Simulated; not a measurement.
# ZnCu: energies, forces and stress near the listed structure

A set of self-consistent runs on ZnCu under moves of single atoms, further strains and shifts, distortions that keep the symmetry, other functionals, to map its energy surface near the listed cell.

Program: an electronic-structure code. Level of theory: DFT PBEsol, scalar-relativistic, plane waves, PAW. These are calculated values, not measurements.

1 further run of the same task is left out (set aside as unsound or not needed).

## (1) The starting structure

The structure is cubic, space group Pm-3m (No. 221). Conventional cell: a = 2.945 Å, b = 2.945 Å, c = 2.945 Å, α = 90.00°, β = 90.00°, γ = 90.00°. Zn (site symmetry m-3m) has 8 Cu at 2.55 Å as nearest neighbours. Around Cu (site symmetry m-3m) lie 8 Zn at 2.55 Å.

Structure file:

```cif
data_structure
_symmetry_space_group_name_H-M 'Pm-3m'
_symmetry_Int_Tables_number 221
_cell_length_a 2.9450
_cell_length_b 2.9450
_cell_length_c 2.9450
_cell_angle_alpha 90.000
_cell_angle_beta 90.000
_cell_angle_gamma 90.000
_cell_volume 25.54
loop_
_atom_site_label
_atom_site_type_symbol
_atom_site_symmetry_multiplicity
_atom_site_Wyckoff_symbol
_atom_site_fract_x
_atom_site_fract_y
_atom_site_fract_z
_atom_site_occupancy
Zn1 Zn 1 b 0.50000 0.50000 0.50000 1
Cu1 Cu 1 a 0.00000 0.00000 0.00000 1
```

The structure comes from the Crystallography Open Database.

## (2) One atom moved

The change: atom 2 (Cu) moved by 0.22 Å.

Input file input.yaml:

```yaml
crystal:
  lattice:
    - [2.945, 0.0, 0.0]
    - [0.0, 2.945, 0.0]
    - [0.0, 0.0, 2.945]
  atoms:
    - { symbol: Zn, position: [0.5, 0.5, 0.5] }
    - { symbol: Cu, position: [-0.0249269949, 0.044573854, -0.0568217317] }
basis:
  ecutwfc: 420
kpoints:
  mp_grid: { grid: [12, 12, 12] }
hamiltonian:
  xc: pbesol
scf:
  occupations: { method: gaussian, width: 0.1 }
output:
  forces: true
  stress: true
  eigenvalues: true
```

On the command line:

```console
$ dft run input.yaml --threads 1 --pin off --max-ram 1331MiB --backend cpu --events-out ev --progress --plain --runs-dir out
```

Log, shortened:

```text
Warning: RAYON_NUM_THREADS=1 ignored (pool sized by the plan → 1); use --threads N
[...]
Pseudopotentials: kind: paw
Pseudopotential: Zn, paw, valence charge 12, recommended cutoff 420 eV (normal), Zn.paw
Pseudopotential: Cu, paw, valence charge 19, recommended cutoff 420 eV (normal), Cu.paw
Functional definition: PBEsol
[...]
Crystal: 2 atoms, lattice volume = 25.542 Å³
Basis set: ecut = 420 eV, 485 PW (Γ), exchange–correlation on 40×40×40 points (8 copies of the dense FFT grid, shifted against one another)
Bands: 20, of which v1, the nominal top of the filled ones, is band 16 counted from 1 (15 counted from 0)
Symmetry: 1 space group operations
Space group: P1 (ITA 1), of the structure as read, at distance tolerance 2.9e-5 Å
k-points: 868 of 1728 (time reversal used)
[...]
SCF iter   1: F=—  HF=-9869.754481 eV  |F-HF|=—  |Δ(HF+E_count)|=         —  Δρ=1.36e-2  dr2=2.53e-2  ethr=1.77e-3  ⟨swp⟩=5.3  Hψ=74303  notcnv=0
[...]
SCF iter   6: F=-9869.749377 eV  HF=-9869.749377 eV  |F-HF|=2.71e-9  |Δ(HF+E_count)|=   2.07e-7  Δρ=6.59e-6  dr2=3.90e-9  ethr=3.23e-10  ⟨swp⟩=6.8  Hψ=87215  notcnv=0
[...]
SCF converged after 6 iterations
Free energy (F): -9869.749377 eV
[...]
E sigma→0 (E₀):  -9869.748519 eV
Entropy (-TS):   -0.001716 eV (-0.858 meV/atom)
Fermi energy:    14.295212 eV
[...]
--- Forces (eV/Å), atoms counted from 1 ---
  atom   1  Zn    -0.39156117     0.66080151    -0.80336415
  atom   2  Cu     0.39157052    -0.66080989     0.80337403
[...]
--- Stress (GPa, compression-positive) ---
       -1.003297      -1.186483       1.448098
       -1.186483      -1.740099      -2.462110
        1.448098      -2.462110      -2.317471
  P = ⅓ Tr σ = -1.6870 GPa (-16.870 kbar)
--- Band table (eV; the first three rows and the last of 868) ---
  k-point 0: bands = ["-98.3645", "-55.8962", "-55.8856", "-55.8772", "3.9362", "6.4973", "6.5152", "7.1695", "7.2275", "7.2346", "10.7186", "10.7461", "11.5916", "11.5923", "11.6078", "20.5082", "20.5755", "20.6420", "25.4413", "25.5183"]
[...]
```

Run time: 75 s. Hardware: 1 thread of an x86-64 CPU, shared host; peak memory 0.75 GiB.

Sizes of the forces (eV/Å): Zn1 1.11, Cu2 1.11.

## (3) Functional and cell changed: PBE

What differs from the listed cell: strain xx, yy, zz, yz, xz, xy = +2.6, +2.6, +2.6, +0.0, +0.0, +0.0 %.

Input file input.yaml:

```yaml
crystal:
  lattice:
    - [3.02118715, 0.0, 0.0]
    - [0.0, 3.02118715, 0.0]
    - [0.0, 0.0, 3.02118715]
  atoms:
    - { symbol: Zn, position: [0.5, 0.5, 0.5] }
    - { symbol: Cu, position: [0.0, 0.0, 0.0] }
basis:
  ecutwfc: 420
kpoints:
  mp_grid: { grid: [14, 14, 14] }
hamiltonian:
  xc: pbe
scf:
  occupations: { method: gaussian, width: 0.1 }
output:
  forces: true
  stress: true
  eigenvalues: true
```

On the command line:

```console
$ dft run input.yaml --threads 1 --pin off --max-ram 1331MiB --backend cpu --events-out ev --progress --plain --runs-dir out
```

Log, shortened:

```text
Warning: RAYON_NUM_THREADS=1 ignored (pool sized by the plan → 1); use --threads N
[...]
[... 3 set-up lines as earlier in the session ...]
Functional definition: PBE
[...]
Crystal: 2 atoms, lattice volume = 27.576 Å³
Basis set: ecut = 420 eV, 515 PW (Γ), exchange–correlation on 48×48×48 points (8 copies of the dense FFT grid, shifted against one another)
Bands: 20, of which v1, the nominal top of the filled ones, is band 16 counted from 1 (15 counted from 0)
Symmetry: 48 space group operations
Space group: Pm-3m (ITA 221), of the structure as read, at distance tolerance 3.0e-5 Å
k-points: 120 of 2744
[...]
SCF iter   1: F=—  HF=-9944.358967 eV  |F-HF|=—  |Δ(HF+E_count)|=         —  Δρ=1.55e-3  dr2=3.38e-4  ethr=1.77e-3  ⟨swp⟩=5.3  Hψ=10185  notcnv=0
[...]
SCF iter   6: F=-9944.359607 eV  HF=-9944.359607 eV  |F-HF|=6.97e-8  |Δ(HF+E_count)|=   6.79e-8  Δρ=1.31e-5  dr2=8.21e-8  ethr=3.23e-10  ⟨swp⟩=4.6  Hψ=11075  notcnv=0
[...]
SCF converged after 6 iterations
Free energy (F): -9944.359607 eV
[...]
E sigma→0 (E₀):  -9944.358646 eV
Entropy (-TS):   -0.001922 eV (-0.961 meV/atom)
Fermi energy:    13.153192 eV
[...]
--- Forces (eV/Å), atoms counted from 1 ---
  atom   1  Zn     0.00000000     0.00000000     0.00000000
  atom   2  Cu    -0.00000000     0.00000000    -0.00000000
[...]
--- Stress (GPa, compression-positive) ---
       -5.776925       0.000000       0.000000
        0.000000      -5.776925       0.000000
        0.000000       0.000000      -5.776925
  P = ⅓ Tr σ = -5.7769 GPa (-57.769 kbar)
--- Band table (eV; the first three rows and the last of 120) ---
  k-point 0: bands = ["-99.6709", "-57.0423", "-57.0423", "-57.0423", "3.3612", "5.5569", "5.5569", "6.1390", "6.1390", "6.1390", "9.8048", "9.8048", "10.5741", "10.5741", "10.5741", "19.0695", "19.0695", "19.0695", "23.9142", "23.9142"]
[...]
```

Wall time 7 s (1 thread of an x86-64 CPU, shared host); peak memory 0.38 GiB.

## (4) A distortion that keeps the symmetry

What differs from the listed cell: strain xx, yy, zz, yz, xz, xy = -0.8, -0.8, -0.8, +0.0, +0.0, +0.0 %.

Edit input.yaml of step 3 so:

```diff
@@ -2,5 +2,5 @@
   lattice:
-    - [3.02118715, 0.0, 0.0]
-    - [0.0, 3.02118715, 0.0]
-    - [0.0, 0.0, 3.02118715]
+    - [2.9203798, 0.0, 0.0]
+    - [0.0, 2.9203798, 0.0]
+    - [0.0, 0.0, 2.9203798]
   atoms:
@@ -13,3 +13,3 @@
 hamiltonian:
-  xc: pbe
+  xc: pbesol
 scf:
@@ -20 +20,2 @@
   eigenvalues: true
+  populations: true
```

On the command line:

```console
$ dft run input.yaml --threads 1 --pin off --max-ram 1331MiB --backend cpu --events-out ev --progress --plain --runs-dir out
```

Log, shortened:

```text
Warning: RAYON_NUM_THREADS=1 ignored (pool sized by the plan → 1); use --threads N
[...]
[... 4 set-up lines as earlier in the session ...]
[...]
Crystal: 2 atoms, lattice volume = 24.907 Å³
Basis set: ecut = 420 eV, 461 PW (Γ), exchange–correlation on 40×40×40 points (8 copies of the dense FFT grid, shifted against one another)
Bands: 20, of which v1, the nominal top of the filled ones, is band 16 counted from 1 (15 counted from 0)
[... 1 set-up line as earlier in the session ...]
Space group: Pm-3m (ITA 221), of the structure as read, at distance tolerance 2.9e-5 Å
k-points: 120 of 2744
[...]
SCF iter   1: F=—  HF=-9869.891253 eV  |F-HF|=—  |Δ(HF+E_count)|=         —  Δρ=1.36e-2  dr2=2.49e-2  ethr=1.77e-3  ⟨swp⟩=5.3  Hψ=10170  notcnv=0
[...]
SCF converged after 6 iterations
Free energy (F): -9869.885993 eV
[...]
E sigma→0 (E₀):  -9869.885270 eV
Entropy (-TS):   -0.001446 eV (-0.723 meV/atom)
Fermi energy:    14.810566 eV
[...]
--- Forces (eV/Å), atoms counted from 1 ---
  atom   1  Zn     0.00000000    -0.00000000     0.00000000
  atom   2  Cu    -0.00000000     0.00000000     0.00000000
[...]
--- Stress (GPa, compression-positive) ---
       -1.699225       0.000000       0.000000
        0.000000      -1.699225       0.000000
        0.000000       0.000000      -1.699225
  P = ⅓ Tr σ = -1.6992 GPa (-16.992 kbar)
--- Band table (eV; the first three rows and the last of 120) ---
  k-point 0: bands = ["-97.9301", "-55.4503", "-55.4503", "-55.4503", "4.2115", "6.9158", "6.9158", "7.6606", "7.6606", "7.6606", "11.1798", "11.1798", "12.0611", "12.0611", "12.0611", "21.0374", "21.0374", "21.0374", "26.1971", "26.1971"]
[...]
--- Löwdin populations: 2 sites ---
  site symbol       q [e]
     0     Zn     11.2132
     1     Cu     19.0762
  spilling = 0.022922 (of n_electrons = 31.000000)
```

Run time: 6.9 s. Hardware: 1 thread of an x86-64 CPU, shared host; peak memory 0.36 GiB.

Site by site:

```csv
atom,Löwdin electrons
Zn1,11.21
Cu2,19.08
```

The Löwdin counts miss 0.71 of the 31 electrons, which the atomic orbitals do not span, so they are no charges.

## (5) A distortion of lower symmetry

What differs from the listed cell: strain xx, yy, zz, yz, xz, xy = +3.9, -2.1, +3.9, +0.0, +0.0, +0.0 %; atoms moved by 0.15 Å root mean square, at most 0.15 Å.

Input file input.yaml:

```yaml
crystal:
  lattice:
    - [3.05982555, 0.0, 0.0]
    - [0.0, 2.88312555, 0.0]
    - [0.0, 0.0, 3.05982555]
  atoms:
    - { symbol: Zn, position: [0.5, 0.5509337861, 0.5] }
    - { symbol: Cu, position: [0.0, -0.0509337861, 0.0] }
basis:
  ecutwfc: 420
kpoints:
  mp_grid: { grid: [12, 12, 12] }
hamiltonian:
  xc: pbesol
scf:
  occupations: { method: gaussian, width: 0.1 }
output:
  forces: true
  stress: true
  eigenvalues: true
```

On the command line:

```console
$ dft run input.yaml --threads 1 --pin off --max-ram 1331MiB --backend cpu --events-out ev --progress --plain --runs-dir out
```

Log, shortened:

```text
Warning: RAYON_NUM_THREADS=1 ignored (pool sized by the plan → 1); use --threads N
[...]
[... 4 set-up lines as earlier in the session ...]
[...]
Crystal: 2 atoms, lattice volume = 26.993 Å³
Basis set: ecut = 420 eV, 537 PW (Γ), exchange–correlation on 48×40×48 points (8 copies of the dense FFT grid, shifted against one another)
Bands: 20, of which v1, the nominal top of the filled ones, is band 16 counted from 1 (15 counted from 0)
Symmetry: 8 space group operations
Space group: P4mm (ITA 99), of the structure as read, at distance tolerance 3.0e-5 Å
k-points: 196 of 1728 (time reversal used)
[...]
SCF iter   1: F=—  HF=-9869.673003 eV  |F-HF|=—  |Δ(HF+E_count)|=         —  Δρ=1.40e-2  dr2=2.89e-2  ethr=1.77e-3  ⟨swp⟩=5.2  Hψ=16672  notcnv=0
[...]
SCF iter   6: F=-9869.667375 eV  HF=-9869.667375 eV  |F-HF|=5.23e-9  |Δ(HF+E_count)|=   3.14e-7  Δρ=6.81e-6  dr2=4.81e-9  ethr=3.23e-10  ⟨swp⟩=6.3  Hψ=18368  notcnv=0
[...]
SCF converged after 6 iterations
Free energy (F): -9869.667375 eV
[...]
E sigma→0 (E₀):  -9869.665946 eV
Entropy (-TS):   -0.002859 eV (-1.430 meV/atom)
Fermi energy:    13.296056 eV
[...]
--- Forces (eV/Å), atoms counted from 1 ---
  atom   1  Zn     0.00000000    -0.88570910    -0.00000000
  atom   2  Cu    -0.00000000     0.88574204     0.00000000
[...]
--- Stress (GPa, compression-positive) ---
       -5.347480       0.000000       0.000000
        0.000000      -9.168180       0.000000
        0.000000       0.000000      -5.347480
  P = ⅓ Tr σ = -6.6210 GPa (-66.210 kbar)
--- Band table (eV; the first three rows and the last of 196) ---
  k-point 0: bands = ["-99.2428", "-56.7755", "-56.7755", "-56.7461", "3.3631", "5.6606", "5.6768", "6.2053", "6.3380", "6.3380", "9.7708", "9.9616", "10.6630", "10.6968", "10.6968", "18.6407", "18.6407", "21.1405", "23.6654", "23.7500"]
[...]
```

It took 17 s on 1 thread of an x86-64 CPU, shared host; peak memory 0.43 GiB.

Sizes of the forces (eV/Å): Zn1 0.89, Cu2 0.89.

## (6) One atom moved

What differs from the listed cell: atom 2 (Cu) moved by 0.37 Å.

Input file input.yaml:

```yaml
crystal:
  lattice:
    - [2.945, 0.0, 0.0]
    - [0.0, 2.945, 0.0]
    - [0.0, 0.0, 2.945]
  atoms:
    - { symbol: Zn, position: [0.5, 0.5, 0.5] }
    - { symbol: Cu, position: [0.0761460102, -0.0628285229, 0.0804244482] }
basis:
  ecutwfc: 420
kpoints:
  mp_grid: { grid: [12, 12, 12] }
hamiltonian:
  xc: pbesol
scf:
  occupations: { method: gaussian, width: 0.1 }
output:
  forces: true
  stress: true
  eigenvalues: true
```

On the command line:

```console
$ dft run input.yaml --threads 1 --pin off --max-ram 1331MiB --backend cpu --events-out ev --progress --plain --runs-dir out
```

Log, shortened:

```text
Warning: RAYON_NUM_THREADS=1 ignored (pool sized by the plan → 1); use --threads N
[...]
[... 4 set-up lines as earlier in the session ...]
[...]
Crystal: 2 atoms, lattice volume = 25.542 Å³
Basis set: ecut = 420 eV, 485 PW (Γ), exchange–correlation on 40×40×40 points (8 copies of the dense FFT grid, shifted against one another)
Bands: 20, of which v1, the nominal top of the filled ones, is band 16 counted from 1 (15 counted from 0)
[... 2 set-up lines as earlier in the session ...]
k-points: 868 of 1728 (time reversal used)
[...]
SCF iter   1: F=—  HF=-9869.495639 eV  |F-HF|=—  |Δ(HF+E_count)|=         —  Δρ=1.32e-2  dr2=2.36e-2  ethr=1.77e-3  ⟨swp⟩=5.2  Hψ=74236  notcnv=0
[...]
SCF iter   6: F=-9869.490815 eV  HF=-9869.490815 eV  |F-HF|=1.12e-8  |Δ(HF+E_count)|=   1.46e-7  Δρ=1.15e-5  dr2=1.28e-8  ethr=3.23e-10  ⟨swp⟩=6.6  Hψ=83968  notcnv=0
[...]
SCF converged after 6 iterations
Free energy (F): -9869.490815 eV
[...]
E sigma→0 (E₀):  -9869.489889 eV
Entropy (-TS):   -0.001853 eV (-0.927 meV/atom)
Fermi energy:    14.333703 eV
[...]
--- Forces (eV/Å), atoms counted from 1 ---
  atom   1  Zn     1.42752879    -1.26085211     1.47305249
  atom   2  Cu    -1.42756008     1.26088549    -1.47308354
[...]
--- Stress (GPa, compression-positive) ---
        3.728389      -5.689341       6.678886
       -5.689341       4.846401      -5.876845
        6.678886      -5.876845       3.361455
  P = ⅓ Tr σ = 3.9787 GPa (39.787 kbar)
--- Band table (eV; the first three rows and the last of 868) ---
  k-point 0: bands = ["-98.4119", "-55.9702", "-55.9231", "-55.9152", "3.9313", "6.4348", "6.4544", "7.0265", "7.2085", "7.2151", "10.6344", "10.6603", "11.5210", "11.5245", "11.5664", "20.6671", "20.7634", "20.8160", "25.2970", "25.3673"]
[...]
```

Run time: 72 s. Hardware: 1 thread of an x86-64 CPU, shared host; peak memory 0.74 GiB.

## (7) A change within a subgroup

What differs from the listed cell: strain xx, yy, zz, yz, xz, xy = +1.4, +1.4, +1.4, +1.0, +1.0, +1.0 %.

Input file input.yaml:

```yaml
crystal:
  lattice:
    - [2.98690735, 0.02945, 0.02945]
    - [0.02945, 2.98690735, 0.02945]
    - [0.02945, 0.02945, 2.98690735]
  atoms:
    - { symbol: Zn, position: [0.5, 0.5, 0.5] }
    - { symbol: Cu, position: [0.0, 0.0, 0.0] }
basis:
  ecutwfc: 420
kpoints:
  mp_grid: { grid: [12, 12, 12] }
hamiltonian:
  xc: pbesol
scf:
  occupations: { method: gaussian, width: 0.1 }
output:
  forces: true
  stress: true
  eigenvalues: true
```

On the command line:

```console
$ dft run input.yaml --threads 1 --pin off --max-ram 1331MiB --backend cpu --events-out ev --progress --plain --runs-dir out
```

Log, shortened:

```text
Warning: RAYON_NUM_THREADS=1 ignored (pool sized by the plan → 1); use --threads N
[...]
[... 4 set-up lines as earlier in the session ...]
[...]
Crystal: 2 atoms, lattice volume = 26.640 Å³
Basis set: ecut = 420 eV, 497 PW (Γ), exchange–correlation on 40×40×40 points (8 copies of the dense FFT grid, shifted against one another)
Bands: 20, of which v1, the nominal top of the filled ones, is band 16 counted from 1 (15 counted from 0)
Symmetry: 12 space group operations
Space group: R-3m (ITA 166), of the structure as read, at distance tolerance 3.0e-5 Å
k-points: 189 of 1728
[...]
SCF iter   1: F=—  HF=-9869.818122 eV  |F-HF|=—  |Δ(HF+E_count)|=         —  Δρ=1.38e-2  dr2=2.76e-2  ethr=1.77e-3  ⟨swp⟩=5.3  Hψ=16057  notcnv=0
[...]
SCF iter   6: F=-9869.812683 eV  HF=-9869.812683 eV  |F-HF|=3.37e-9  |Δ(HF+E_count)|=   2.33e-7  Δρ=4.49e-6  dr2=2.00e-9  ethr=3.23e-10  ⟨swp⟩=6.7  Hψ=18302  notcnv=0
[...]
SCF converged after 6 iterations
Free energy (F): -9869.812683 eV
[...]
E sigma→0 (E₀):  -9869.811280 eV
Entropy (-TS):   -0.002806 eV (-1.403 meV/atom)
Fermi energy:    13.527790 eV
[...]
--- Forces (eV/Å), atoms counted from 1 ---
  atom   1  Zn     0.00000000     0.00000000    -0.00000000
  atom   2  Cu    -0.00000000    -0.00000000     0.00000000
[...]
--- Stress (GPa, compression-positive) ---
       -8.711351      -1.523942      -1.523942
       -1.523942      -8.711351      -1.523942
       -1.523942      -1.523942      -8.711351
  P = ⅓ Tr σ = -8.7114 GPa (-87.114 kbar)
--- Band table (eV; the first three rows and the last of 189) ---
  k-point 0: bands = ["-99.0048", "-56.5311", "-56.5311", "-56.5180", "3.5027", "5.9069", "5.9069", "6.5244", "6.5244", "6.5703", "10.1397", "10.1397", "10.9422", "10.9424", "10.9424", "19.5085", "19.5085", "19.7211", "24.5532", "24.5532"]
[...]
```

It took 10 s on 1 thread of an x86-64 CPU, shared host; peak memory 0.4 GiB.

## (8) Functional and cell changed: r2SCAN

The change: strain xx, yy, zz, yz, xz, xy = +2.3, +2.3, +2.3, +0.0, +0.0, +0.0 %.

Input file input.yaml:

```yaml
crystal:
  lattice:
    - [3.01176315, 0.0, 0.0]
    - [0.0, 3.01176315, 0.0]
    - [0.0, 0.0, 3.01176315]
  atoms:
    - { symbol: Zn, position: [0.5, 0.5, 0.5] }
    - { symbol: Cu, position: [0.0, 0.0, 0.0] }
basis:
  ecutwfc: 500
kpoints:
  mp_grid: { grid: [14, 14, 14] }
hamiltonian:
  xc: r2scan
scf:
  occupations: { method: gaussian, width: 0.1 }
output:
  forces: true
  stress: true
  eigenvalues: true
```

On the command line:

```console
$ dft run input.yaml --threads 1 --pin off --max-ram 1331MiB --backend cpu --events-out ev --progress --plain --runs-dir out
```

Log, shortened:

```text
Warning: RAYON_NUM_THREADS=1 ignored (pool sized by the plan → 1); use --threads N
[...]
[... 1 set-up line as earlier in the session ...]
Pseudopotential: Zn, paw, valence charge 12, recommended cutoff 500 eV (meta_gga), Zn.paw
Pseudopotential: Cu, paw, valence charge 19, recommended cutoff 500 eV (meta_gga), Cu.paw
Functional definition: r2SCAN
[...]
Crystal: 2 atoms, lattice volume = 27.319 Å³
Basis set: ecut = 500 eV, 739 PW (Γ), exchange–correlation on 96×96×96 points (64 copies of the dense FFT grid, shifted against one another)
Bands: 20, of which v1, the nominal top of the filled ones, is band 16 counted from 1 (15 counted from 0)
[... 2 set-up lines as earlier in the session ...]
k-points: 120 of 2744
[...]
SCF iter   1: F=—  HF=-9957.078586 eV  |F-HF|=—  |Δ(HF+E_count)|=         —  Δρ=3.29e-2  dr2=1.66e-1  dr2_τ=1.99e-3  ethr=1.77e-3  ⟨swp⟩=5.2  Hψ=10287  notcnv=0
[...]
SCF iter   8: F=-9957.045599 eV  HF=-9957.045599 eV  |F-HF|=7.50e-9  |Δ(HF+E_count)|=   1.01e-7  Δρ=7.19e-6  dr2=8.58e-9  dr2_τ=5.26e-11  ethr=3.23e-10  ⟨swp⟩=6.7  Hψ=11194  notcnv=0
[...]
SCF converged after 8 iterations
Free energy (F): -9957.045599 eV
[...]
E sigma→0 (E₀):  -9957.044742 eV
Entropy (-TS):   -0.001714 eV (-0.857 meV/atom)
Fermi energy:    13.121913 eV
[...]
--- Forces (eV/Å), atoms counted from 1 ---
  atom   1  Zn     0.00000000    -0.00000000     0.00000000
  atom   2  Cu    -0.00000000    -0.00000000    -0.00000000
[...]
--- Stress (GPa, compression-positive) ---
      -10.083845       0.000000       0.000000
        0.000000     -10.083845       0.000000
        0.000000       0.000000     -10.083845
  P = ⅓ Tr σ = -10.0838 GPa (-100.838 kbar)
--- Band table (eV; the first three rows and the last of 120) ---
  k-point 0: bands = ["-103.5747", "-59.3964", "-59.3964", "-59.3964", "2.8664", "5.1994", "5.1994", "5.8237", "5.8237", "5.8237", "9.6186", "9.6186", "10.4421", "10.4421", "10.4421", "19.4589", "19.4589", "19.4589", "24.2180", "24.2180"]
[...]
```

It took 16 s on 1 thread of an x86-64 CPU, shared host; peak memory 0.45 GiB.

## (9) All points side by side

| step | case | energy (meV/atom) | pressure (GPa) | largest force (eV/Å) | gap on the mesh (eV) |
| --- | --- | --- | --- | --- | --- |
| 2 | one atom moved | +0.0 | -1.7 | 1.11 | 0.00 |
| 3 | functional and cell changed: PBE | n/a | -5.8 | 0.00 | 0.00 |
| 4 | a distortion that keeps the symmetry | -68.4* | -1.7 | 0.00 | 0.00 |
| 5 | a distortion of lower symmetry | +41.3 | -6.6 | 0.89 | 0.00 |
| 6 | one atom moved | +129.3 | 4.0 | 2.41 | 0.00 |
| 7 | a change within a subgroup | -31.4 | -8.7 | 0.00 | 0.00 |
| 8 | functional and cell changed: r2SCAN | n/a | -10.1 | 0.00 | 0.00 |

Energies are counted from step 2, with the smearing taken to zero; a star marks another k mesh, which can shift energies by itself, so starred rows don't rank against the others. Other atoms or functionals have another zero of energy (n/a). A gap of 0.00 means none on the mesh at this level.

**Reading.** Among the distorted cells of the listed formula and level the largest force, 2.41 eV/Å, comes in step 6, shared by 2 atoms. The distorted cells of the listed formula and level show no gap on the mesh.
